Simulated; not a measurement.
**C: a frozen normal mode**

Aim: for C, trace the energy along mode 15.

A COD entry behind a cell of this session may itself be a prediction, so a difference from it is no test against experiment.

Computed with an electronic-structure code (DFT PBE, scalar-relativistic, plane waves, PAW, unless a step's input says otherwise).

3 further runs of the same task are left out: 1 that didn't finish, 2 set aside as unsound or not needed.

## (1) The structure to begin with

It takes space group P6_3/mmc (No. 194, hexagonal). The conventional cell has a = 2.518 Å, b = 2.518 Å, c = 8.305 Å, α = 90.00°, β = 90.00°, γ = 120.00°. C (site symmetry 3m) is surrounded by 4 C at 1.54 Å. C (site symmetry 3m) is surrounded by 4 C at 1.54 to 1.57 Å.

As a file:

```cif
data_structure
_symmetry_space_group_name_H-M 'P6_3/mmc'
_symmetry_Int_Tables_number 194
_cell_length_a 2.5180
_cell_length_b 2.5180
_cell_length_c 8.3046
_cell_angle_alpha 90.000
_cell_angle_beta 90.000
_cell_angle_gamma 120.000
_cell_volume 45.60
loop_
_atom_site_label
_atom_site_type_symbol
_atom_site_symmetry_multiplicity
_atom_site_Wyckoff_symbol
_atom_site_fract_x
_atom_site_fract_y
_atom_site_fract_z
_atom_site_occupancy
C1 C 4 e 0.00000 0.00000 0.09297 1
C2 C 4 f 0.33333 0.66667 0.15553 1
```

This cell was relaxed beforehand with the same method: volume 5.70 Å³/atom, gap on the mesh 4.54 eV.

## (2) The reference cell

The reference gives a free energy of -2006.3901 eV, pressure 0.01 GPa, largest force 0.000 eV/Å and gap on the mesh 4.54 eV. It was computed beforehand with the settings of the runs below.

## (3) Next: a frozen normal mode

Mode 15 of the phonon run on this cell, counted from the lowest, is frozen in: each atom moves by x times its row below, so x is the largest displacement.

```
atom      ux      uy     uz
  C1   0.707   0.707  0.000
  C2  -0.707  -0.707  0.000
  C3   0.707   0.707  0.000
  C4  -0.707  -0.707  0.000
  C5  -0.566  -0.566  0.000
  C6   0.566   0.566  0.000
  C7  -0.566  -0.566  0.000
  C8   0.566   0.566  0.000
```

## (4) Point x = -0.300 Å

Contents of input.yaml:

```yaml
crystal:
  lattice:
    - [2.5180184915, 0.0, 0.0]
    - [-1.2590092457, 2.1806679808, 0.0]
    - [0.0, 0.0, 8.3045881819]
  atoms:
    - { symbol: C, position: [-0.1328848547, -0.0972784652, 0.0929681641] }
    - { symbol: C, position: [0.1328848547, 0.0972784652, 0.5929681641] }
    - { symbol: C, position: [-0.1328848547, -0.0972784652, 0.4070318359] }
    - { symbol: C, position: [0.1328848547, 0.0972784652, 0.9070318359] }
    - { symbol: C, position: [0.439629815, 0.7444810919, 0.1555285626] }
    - { symbol: C, position: [0.560370185, 0.2555189081, 0.6555285626] }
    - { symbol: C, position: [0.439629815, 0.7444810919, 0.3444714374] }
    - { symbol: C, position: [0.560370185, 0.2555189081, 0.8444714374] }
basis:
  ecutwfc: 420
kpoints:
  mp_grid: { grid: [12, 12, 4] }
hamiltonian:
  xc: pbe
scf:
  occupations: { method: gaussian, width: 0.05 }
output:
  forces: true
  stress: true
  eigenvalues: true
```

On the command line:

```bash
$ dft run input.yaml --threads 2 --pin off --max-ram 5120MiB --backend cpu --events-out ev --progress --plain --runs-dir out
```

Output, shortened:

```text
Warning: RAYON_NUM_THREADS=2 ignored (pool sized by the plan → 2); use --threads N
[...]
Pseudopotentials: kind: paw
Pseudopotential: C, paw, valence charge 4, recommended cutoff 420 eV (normal), C.paw
Functional definition: PBE
[...]
Crystal: 8 atoms, lattice volume = 45.600 Å³
Basis set: ecut = 420 eV, 909 PW (Γ), exchange–correlation on 36×36×120 points (8 copies of the dense FFT grid, shifted against one another)
Bands: 24, of which v1, the nominal top of the filled ones, is band 16 counted from 1 (15 counted from 0)
Symmetry: 4 space group operations
Space group: P21/m (ITA 11), of the structure as read, at distance tolerance 3.6e-5 Å
k-points: 222 of 576
[...]
SCF iter   1: F=—  HF=-1981.495865 eV  |F-HF|=—  |Δ(HF+E_count)|=         —  Δρ=1.97e-2  dr2=1.01e-1  ethr=1.77e-3  ⟨swp⟩=6.4  Hψ=28193  notcnv=0  defer=39
[...]
SCF iter   7: F=-1981.496806 eV  HF=-1981.496806 eV  |F-HF|=3.02e-10  |Δ(HF+E_count)|=   3.14e-8  Δρ=3.10e-6  dr2=1.69e-9  ethr=3.13e-10  ⟨swp⟩=9.0  Hψ=22980  notcnv=0
[...]
SCF converged after 7 iterations
Free energy (F): -1981.496806 eV
[...]
E sigma→0 (E₀):  -1981.496144 eV
Entropy (-TS):   -0.001323 eV (-0.165 meV/atom)
Fermi energy:    13.479956 eV
[...]
--- Forces (eV/Å), atoms counted from 1 ---
  atom   1  C     28.68342286    11.35310703   -16.54972321
  atom   2  C    -28.68342286   -11.35310703   -16.54972321
  atom   3  C     28.68342286    11.35310703    16.54972321
  atom   4  C    -28.68342286   -11.35310703    16.54972321
  atom   5  C    -25.79973916    -9.17345429    15.77189212
  atom   6  C     25.79973916     9.17345429    15.77189212
  atom   7  C    -25.79973916    -9.17345429   -15.77189212
  atom   8  C     25.79973916     9.17345429   -15.77189212
[...]
--- Stress (GPa, compression-positive) ---
      262.386110     112.622395       0.000000
      112.622389     130.458643       0.000000
        0.000000       0.000000      94.292490
  P = ⅓ Tr σ = 162.3791 GPa (1623.791 kbar)
--- Band table (eV; the first three rows and the last of 222) ---
  k-point 0: bands = ["-8.8116", "-7.3347", "-7.1810", "-4.0435", "-0.5025", "3.9942", "4.3954", "5.7734", "8.6951", "8.7320", "10.3645", "12.0402", "12.1632", "13.4092", "13.7134", "15.1226", "15.1540", "16.0968", "16.5868", "16.5997", "17.7132", "18.6874", "18.7865", "20.6967"]
[...]
```

It took 20 s on 2 threads of Intel Xeon at 2.50GHz (Skylake/Cascade Lake), shared host; peak memory 0.47 GiB.

## (5) At x = 0.225 Å

Contents of input.yaml:

```yaml
crystal:
  lattice:
    - [2.5180184915, 0.0, 0.0]
    - [-1.2590092457, 2.1806679808, 0.0]
    - [0.0, 0.0, 8.3045881819]
  atoms:
    - { symbol: C, position: [0.0996636411, 0.0729588489, 0.0929681641] }
    - { symbol: C, position: [-0.0996636411, -0.0729588489, 0.5929681641] }
    - { symbol: C, position: [0.0996636411, 0.0729588489, 0.4070318359] }
    - { symbol: C, position: [-0.0996636411, -0.0729588489, 0.9070318359] }
    - { symbol: C, position: [0.2536109721, 0.6083058477, 0.1555285626] }
    - { symbol: C, position: [0.7463890279, 0.3916941523, 0.6555285626] }
    - { symbol: C, position: [0.2536109721, 0.6083058477, 0.3444714374] }
    - { symbol: C, position: [0.7463890279, 0.3916941523, 0.8444714374] }
basis:
  ecutwfc: 420
kpoints:
  mp_grid: { grid: [12, 12, 4] }
hamiltonian:
  xc: pbe
scf:
  occupations: { method: gaussian, width: 0.05 }
output:
  forces: true
  stress: true
  eigenvalues: true
```

On the command line:

```bash
$ dft run input.yaml --threads 2 --pin off --max-ram 5120MiB --backend cpu --events-out ev --progress --plain --runs-dir out
```

Output, shortened:

```text
[...]
SCF converged after 6 iterations
Free energy (F): -1998.973374 eV
[...]
E sigma→0 (E₀):  -1998.972686 eV
Entropy (-TS):   -0.001377 eV (-0.172 meV/atom)
Fermi energy:    14.850401 eV
[...]
--- Forces (eV/Å), atoms counted from 1 ---
  atom   1  C     -1.94240507    -8.74936219    -4.60103937
  atom   2  C      1.94240507     8.74936219    -4.60103937
  atom   3  C     -1.94240507    -8.74936219     4.60103937
  atom   4  C      1.94240507     8.74936219     4.60103937
  atom   5  C      0.36626522     6.69092677     4.28768743
  atom   6  C     -0.36626522    -6.69092677     4.28768743
  atom   7  C      0.36626522     6.69092677    -4.28768743
  atom   8  C     -0.36626522    -6.69092677    -4.28768743
[...]
--- Stress (GPa, compression-positive) ---
       49.044183      27.852094       0.000000
       27.852108      65.410024       0.000000
        0.000000       0.000000      12.372238
  P = ⅓ Tr σ = 42.2755 GPa (422.755 kbar)
--- Band table (eV; the first three rows and the last of 222) ---
  k-point 0: bands = ["-8.4317", "-6.7791", "-6.7758", "-3.0693", "-0.1397", "5.8052", "6.1944", "7.4225", "7.5418", "8.2557", "9.4117", "13.0110", "13.9305", "14.1747", "14.8196", "15.3479", "15.8428", "17.7902", "17.9970", "18.2276", "18.4831", "19.9379", "21.2172", "22.1057"]
[...]
```

Run time: 17 s. Hardware: 2 threads of Intel Xeon at 2.50GHz (Skylake/Cascade Lake), shared host; peak memory 0.46 GiB.

## (6) Variant: mp_grid.grid [4, 4, 1], pseudopotentials.kind nc, pseudopotentials.accuracy standard, ecutwfc left out

input.yaml: that of step 5 with these lines changed.

```diff
@@ -14,8 +14,7 @@
     - { symbol: C, position: [0.7463890279, 0.3916941523, 0.8444714374] }
-basis:
-  ecutwfc: 420
 kpoints:
-  mp_grid: { grid: [12, 12, 4] }
+  mp_grid: { grid: [4, 4, 1] }
 hamiltonian:
   xc: pbe
+  pseudopotentials: { kind: nc, accuracy: standard }
 scf:
@@ -24,3 +23,3 @@
   forces: true
+  eigenvalues: true
   stress: true
-  eigenvalues: true
```

On the command line:

```bash
$ dft run input.yaml --threads 2 --pin off --max-ram 5120MiB --backend cpu --events-out ev --progress --plain --runs-dir out
```

Output, shortened:

```text
Warning: RAYON_NUM_THREADS=2 ignored (pool sized by the plan → 2); use --threads N
[...]
Pseudopotentials: kind: nc
Pseudopotential: C, nc, valence charge 4, recommended cutoff 1115.666836 eV (normal), C.nc.paw (PseudoDojo's, or run here from an input of PseudoDojo's; its table is named by hamiltonian.pseudopotentials.accuracy)
Functional definition: PBE
[...]
Crystal: 8 atoms, lattice volume = 45.600 Å³
Basis set: ecut = 1115.666836 eV, 3825 PW (Γ), exchange–correlation on 60×60×192 points (8 copies of the dense FFT grid, shifted against one another)
Bands: 24, of which v1, the nominal top of the filled ones, is band 16 counted from 1 (15 counted from 0)
Symmetry: 4 space group operations
Space group: P21/m (ITA 11), of the structure as read, at distance tolerance 3.6e-5 Å
k-points: 10 of 16
[...]
SCF converged after 8 iterations
Free energy (F): -1302.224311 eV
[...]
E sigma→0 (E₀):  -1302.224310 eV
Entropy (-TS):   -0.000001 eV (-0.000 meV/atom)
Fermi energy:    14.725835 eV
[...]
--- Forces (eV/Å), atoms counted from 1 ---
  atom   1  C     -1.82079749    -8.82274278    -4.34502628
  atom   2  C      1.82079749     8.82274278    -4.34502628
  atom   3  C     -1.82079749    -8.82274278     4.34502628
  atom   4  C      1.82079749     8.82274278     4.34502628
  atom   5  C      0.40197036     6.90586822     4.24425393
  atom   6  C     -0.40197036    -6.90586822     4.24425393
  atom   7  C      0.40197036     6.90586822    -4.24425393
  atom   8  C     -0.40197036    -6.90586822    -4.24425393
[...]
--- Stress (GPa, compression-positive) ---
       47.540879      35.448343       0.000000
       35.448343      72.672446       0.000000
        0.000000       0.000000      11.990481
  P = ⅓ Tr σ = 44.0679 GPa (440.679 kbar)
--- Band table (eV; the first three rows and the last of 10) ---
[... band rows left out ...]
[...]
```

It took 3.5 s on 2 threads of Intel Xeon at 2.50GHz (Skylake/Cascade Lake), shared host; peak memory 0.38 GiB.

| run | ending | energy change | pressure (GPa) | gap (eV) | force (eV/Å) | cycles | time |
| --- | --- | --- | --- | --- | --- | --- | --- |
| step 5 | converged | - | 42.3 | 0.00 | 10.07 | 6 | 17 s |
| variant | converged | not comparable | 44.1 | 0.00 | 10.00 | 8 | 3.5 s |

Total energies don't compare across a change of potentials; the pressure goes from 42.3 to 44.1 GPa and the largest force goes from 10.07 to 10.00 eV/Å. The k-point mesh and cutoff changed too. Cost: 8 SCF cycles against 6, 3.5 s against 17 s.

## (7) x = -0.150 Å

Contents of input.yaml:

```yaml
crystal:
  lattice:
    - [2.5180184915, 0.0, 0.0]
    - [-1.2590092457, 2.1806679808, 0.0]
    - [0.0, 0.0, 8.3045881819]
  atoms:
    - { symbol: C, position: [-0.0664424274, -0.0486392326, 0.0929681641] }
    - { symbol: C, position: [0.0664424274, 0.0486392326, 0.5929681641] }
    - { symbol: C, position: [-0.0664424274, -0.0486392326, 0.4070318359] }
    - { symbol: C, position: [0.0664424274, 0.0486392326, 0.9070318359] }
    - { symbol: C, position: [0.3864815742, 0.7055738793, 0.1555285626] }
    - { symbol: C, position: [0.6135184258, 0.2944261207, 0.6555285626] }
    - { symbol: C, position: [0.3864815742, 0.7055738793, 0.3444714374] }
    - { symbol: C, position: [0.6135184258, 0.2944261207, 0.8444714374] }
basis:
  ecutwfc: 420
kpoints:
  mp_grid: { grid: [12, 12, 4] }
hamiltonian:
  xc: pbe
scf:
  occupations: { method: gaussian, width: 0.05 }
output:
  forces: true
  stress: true
  eigenvalues: true
```

On the command line:

```bash
$ dft run input.yaml --threads 2 --pin off --max-ram 5120MiB --backend cpu --events-out ev --progress --plain --runs-dir out
```

Output, shortened:

```text
[...]
SCF converged after 6 iterations
Free energy (F): -2000.763268 eV
[...]
E sigma→0 (E₀):  -2000.763140 eV
Entropy (-TS):   -0.000257 eV (-0.032 meV/atom)
Fermi energy:    15.427048 eV
[...]
--- Forces (eV/Å), atoms counted from 1 ---
  atom   1  C     10.12381154     6.58167441    -3.31229925
  atom   2  C    -10.12381154    -6.58167441    -3.31229925
  atom   3  C     10.12381154     6.58167441     3.31229925
  atom   4  C    -10.12381154    -6.58167441     3.31229925
  atom   5  C     -8.51390056    -5.22659154     3.03913217
  atom   6  C      8.51390056     5.22659154     3.03913217
  atom   7  C     -8.51390056    -5.22659154    -3.03913217
  atom   8  C      8.51390056     5.22659154    -3.03913217
[...]
--- Stress (GPa, compression-positive) ---
       52.059573      26.693409       0.000000
       26.693402      31.064648       0.000000
        0.000000       0.000000      14.381321
  P = ⅓ Tr σ = 32.5018 GPa (325.018 kbar)
--- Band table (eV; the first three rows and the last of 222) ---
  k-point 0: bands = ["-8.4024", "-6.7635", "-6.7339", "-3.0189", "-0.1983", "5.8180", "5.9385", "8.3062", "8.6918", "9.4481", "10.8867", "13.3132", "13.5848", "14.1522", "14.2841", "15.3391", "16.7721", "17.0616", "17.6331", "17.7772", "18.2335", "18.6736", "19.7143"]
[...]
```

It took 16 s on 2 threads of Intel Xeon at 2.50GHz (Skylake/Cascade Lake), shared host; peak memory 0.46 GiB.

## (8) x = 0.075 Å

Contents of input.yaml:

```yaml
crystal:
  lattice:
    - [2.5180184915, 0.0, 0.0]
    - [-1.2590092457, 2.1806679808, 0.0]
    - [0.0, 0.0, 8.3045881819]
  atoms:
    - { symbol: C, position: [0.0332212137, 0.0243196163, 0.0929681641] }
    - { symbol: C, position: [-0.0332212137, -0.0243196163, 0.5929681641] }
    - { symbol: C, position: [0.0332212137, 0.0243196163, 0.4070318359] }
    - { symbol: C, position: [-0.0332212137, -0.0243196163, 0.9070318359] }
    - { symbol: C, position: [0.3067592129, 0.6472130604, 0.1555285626] }
    - { symbol: C, position: [0.6932407871, 0.3527869396, 0.6555285626] }
    - { symbol: C, position: [0.3067592129, 0.6472130604, 0.3444714374] }
    - { symbol: C, position: [0.6932407871, 0.3527869396, 0.8444714374] }
basis:
  ecutwfc: 420
kpoints:
  mp_grid: { grid: [12, 12, 4] }
hamiltonian:
  xc: pbe
scf:
  occupations: { method: gaussian, width: 0.05 }
output:
  forces: true
  stress: true
  eigenvalues: true
```

On the command line:

```bash
$ dft run input.yaml --threads 2 --pin off --max-ram 5120MiB --backend cpu --events-out ev --progress --plain --runs-dir out
```

Output, shortened:

```text
Warning: RAYON_NUM_THREADS=2 ignored (pool sized by the plan → 2); use --threads N
[...]
Pseudopotentials: kind: paw
Pseudopotential: C, paw, valence charge 4, recommended cutoff 420 eV (normal), C.paw
Functional definition: PBE
[...]
Crystal: 8 atoms, lattice volume = 45.600 Å³
Basis set: ecut = 420 eV, 909 PW (Γ), exchange–correlation on 36×36×120 points (8 copies of the dense FFT grid, shifted against one another)
Bands: 24, of which v1, the nominal top of the filled ones, is band 16 counted from 1 (15 counted from 0)
Symmetry: 4 space group operations
Space group: P21/m (ITA 11), of the structure as read, at distance tolerance 3.6e-5 Å
k-points: 222 of 576
[...]
SCF iter   1: F=—  HF=-2005.268751 eV  |F-HF|=—  |Δ(HF+E_count)|=         —  Δρ=3.50e-3  dr2=3.16e-3  ethr=1.77e-3  ⟨swp⟩=5.9  Hψ=25726  notcnv=0  defer=58
[...]
SCF iter   6: F=-2005.268752 eV  HF=-2005.268752 eV  |F-HF|=4.11e-10  |Δ(HF+E_count)|=   7.85e-9  Δρ=1.21e-6  dr2=2.35e-10  ethr=2.14e-11  ⟨swp⟩=5.3  Hψ=18553  notcnv=0
[...]
SCF converged after 6 iterations
Free energy (F): -2005.268752 eV
[...]
E sigma→0 (E₀):  -2005.268752 eV
Fermi energy:    16.022225 eV
[...]
--- Forces (eV/Å), atoms counted from 1 ---
  atom   1  C     -2.66476801    -3.49747057    -0.66510869
  atom   2  C      2.66476801     3.49747057    -0.66510869
  atom   3  C     -2.66476801    -3.49747057     0.66510869
  atom   4  C      2.66476801     3.49747057     0.66510869
  atom   5  C      2.02697834     2.79213501     0.56096706
  atom   6  C     -2.02697834    -2.79213501     0.56096706
  atom   7  C      2.02697834     2.79213501    -0.56096706
  atom   8  C     -2.02697834    -2.79213501    -0.56096706
[...]
--- Stress (GPa, compression-positive) ---
        3.910904      -0.365629       0.000000
       -0.365627      11.524609       0.000000
        0.000000       0.000000       2.264799
  P = ⅓ Tr σ = 5.9001 GPa (59.001 kbar)
--- Band table (eV; the first three rows and the last of 222) ---
[... band rows left out ...]
[...]
```

Wall time 15 s (2 threads of Intel Xeon at 2.50GHz (Skylake/Cascade Lake), shared host); peak memory 0.46 GiB.

## (9) Changing settings: mp_grid.shift [0.5, 0.5, 0.5], occupations.method methfessel_paxton, occupations.width 0.1

input.yaml: that of step 8 with these lines changed.

```diff
@@ -17,3 +17,3 @@
 kpoints:
-  mp_grid: { grid: [12, 12, 4] }
+  mp_grid: { grid: [12, 12, 4], shift: [0.5, 0.5, 0.5] }
 hamiltonian:
@@ -21,6 +21,6 @@
 scf:
-  occupations: { method: gaussian, width: 0.05 }
+  occupations: { method: methfessel_paxton, width: 0.1 }
 output:
   forces: true
+  eigenvalues: true
   stress: true
-  eigenvalues: true
```

On the command line:

```bash
$ dft run input.yaml --threads 2 --pin off --max-ram 5120MiB --backend cpu --events-out ev --progress --plain --runs-dir out
```

Output, shortened:

```text
Warning: RAYON_NUM_THREADS=2 ignored (pool sized by the plan → 2); use --threads N
[...]
Pseudopotentials: kind: paw
Pseudopotential: C, paw, valence charge 4, recommended cutoff 420 eV (normal), C.paw
Functional definition: PBE
[...]
Crystal: 8 atoms, lattice volume = 45.600 Å³
Basis set: ecut = 420 eV, 909 PW (Γ), exchange–correlation on 36×36×120 points (8 copies of the dense FFT grid, shifted against one another)
Bands: 24, of which v1, the nominal top of the filled ones, is band 16 counted from 1 (15 counted from 0)
Symmetry: 4 space group operations
Space group: P21/m (ITA 11), of the structure as read, at distance tolerance 3.6e-5 Å
k-points: 144 of 576
[...]
SCF iter   1: F=—  HF=-2005.268737 eV  |F-HF|=—  |Δ(HF+E_count)|=         —  Δρ=3.50e-3  dr2=3.15e-3  ethr=1.77e-3  ⟨swp⟩=5.6  Hψ=16936  notcnv=0  defer=7
[...]
Step filling:    the computed levels leave a gap of 2.2267 eV = 22.3 smearing widths at the electron count; against every level under it full and every level over it empty, smearing changes F+E_penalty+E_count by +5.73e-55 meV and its σ→0 estimate by -3.51e-53 meV
[...]
--- Forces (eV/Å), atoms counted from 1 ---
  atom   1  C     -2.66475594    -3.49747623    -0.66494424
  atom   2  C      2.66475594     3.49747623    -0.66494424
  atom   3  C     -2.66475594    -3.49747623     0.66494424
  atom   4  C      2.66475594     3.49747623     0.66494424
  atom   5  C      2.02696270     2.79213453     0.56084454
  atom   6  C     -2.02696270    -2.79213453     0.56084454
  atom   7  C      2.02696270     2.79213453    -0.56084454
  atom   8  C     -2.02696270    -2.79213453    -0.56084454
[...]
--- Stress (GPa, compression-positive) ---
        3.908055      -0.367225       0.000000
       -0.367224      11.524237       0.000000
        0.000000       0.000000       2.270404
  P = ⅓ Tr σ = 5.9009 GPa (59.009 kbar)
--- Band table (eV; the first three rows and the last of 144) ---
[... band rows left out ...]
[...]
```

It took 9.6 s on 2 threads of Intel Xeon at 2.50GHz (Skylake/Cascade Lake), shared host; peak memory 0.41 GiB.

| run | ending | energy change | pressure (GPa) | gap (eV) | force (eV/Å) | cycles | time |
| --- | --- | --- | --- | --- | --- | --- | --- |
| step 8 | converged | 0 | 5.9 | 1.83 | 4.45 | 6 | 15 s |
| variant | converged | 0.0 meV/atom (σ→0) | 5.9 | 2.23 | 4.45 | 5 | 9.6 s |

Changing the k-point mesh and smearing moves the energy by 0.0 meV/atom (σ→0 values), and the gap on the mesh goes from 1.83 to 2.23 eV. A gap read on a mesh depends on which points the mesh holds, and a coarse mesh shifts the density too. Cost: 5 SCF cycles against 6, 9.6 s against 15 s.

## (10) x = 0.300 Å

Contents of input.yaml:

```yaml
crystal:
  lattice:
    - [2.5180184915, 0.0, 0.0]
    - [-1.2590092457, 2.1806679808, 0.0]
    - [0.0, 0.0, 8.3045881819]
  atoms:
    - { symbol: C, position: [0.1328848547, 0.0972784652, 0.0929681641] }
    - { symbol: C, position: [-0.1328848547, -0.0972784652, 0.5929681641] }
    - { symbol: C, position: [0.1328848547, 0.0972784652, 0.4070318359] }
    - { symbol: C, position: [-0.1328848547, -0.0972784652, 0.9070318359] }
    - { symbol: C, position: [0.2270368516, 0.5888522414, 0.1555285626] }
    - { symbol: C, position: [0.7729631484, 0.4111477586, 0.6555285626] }
    - { symbol: C, position: [0.2270368516, 0.5888522414, 0.3444714374] }
    - { symbol: C, position: [0.7729631484, 0.4111477586, 0.8444714374] }
basis:
  ecutwfc: 420
kpoints:
  mp_grid: { grid: [12, 12, 4] }
hamiltonian:
  xc: pbe
scf:
  occupations: { method: gaussian, width: 0.05 }
output:
  forces: true
  stress: true
  eigenvalues: true
```

On the command line:

```bash
$ dft run input.yaml --threads 2 --pin off --max-ram 5120MiB --backend cpu --events-out ev --progress --plain --runs-dir out
```

Output, shortened:

```text
[...]
SCF converged after 6 iterations
Free energy (F): -1995.544360 eV
[...]
E sigma→0 (E₀):  -1995.543986 eV
Entropy (-TS):   -0.000748 eV (-0.093 meV/atom)
Fermi energy:    14.320839 eV
[...]
--- Forces (eV/Å), atoms counted from 1 ---
  atom   1  C     -0.00540023   -10.94864356    -6.59461514
  atom   2  C      0.00540023    10.94864356    -6.59461514
  atom   3  C     -0.00540023   -10.94864356     6.59461514
  atom   4  C      0.00540023    10.94864356     6.59461514
  atom   5  C     -1.90751498     8.34455365     6.41707201
  atom   6  C      1.90751498    -8.34455365     6.41707201
  atom   7  C     -1.90751498     8.34455365    -6.41707201
  atom   8  C      1.90751498    -8.34455365    -6.41707201
[...]
--- Stress (GPa, compression-positive) ---
       77.911022      36.587636       0.000000
       36.587648      94.644375       0.000000
        0.000000       0.000000      23.979530
  P = ⅓ Tr σ = 65.5116 GPa (655.116 kbar)
--- Band table (eV; the first three rows and the last of 222) ---
  k-point 0: bands = ["-8.5069", "-6.9054", "-6.8286", "-3.2647", "-0.1154", "5.2951", "6.0308", "6.7084", "7.1726", "7.6869", "8.8913", "12.8189", "13.3351", "13.6205", "14.5602", "14.5707", "17.0569", "17.5304", "18.6861", "19.2796", "19.4852", "19.5498", "20.9343", "22.4118"]
[...]
```

Run time: 14 s. Hardware: 2 threads of Intel Xeon at 2.50GHz (Skylake/Cascade Lake), shared host; peak memory 0.47 GiB.

[end of part 1 of 2]
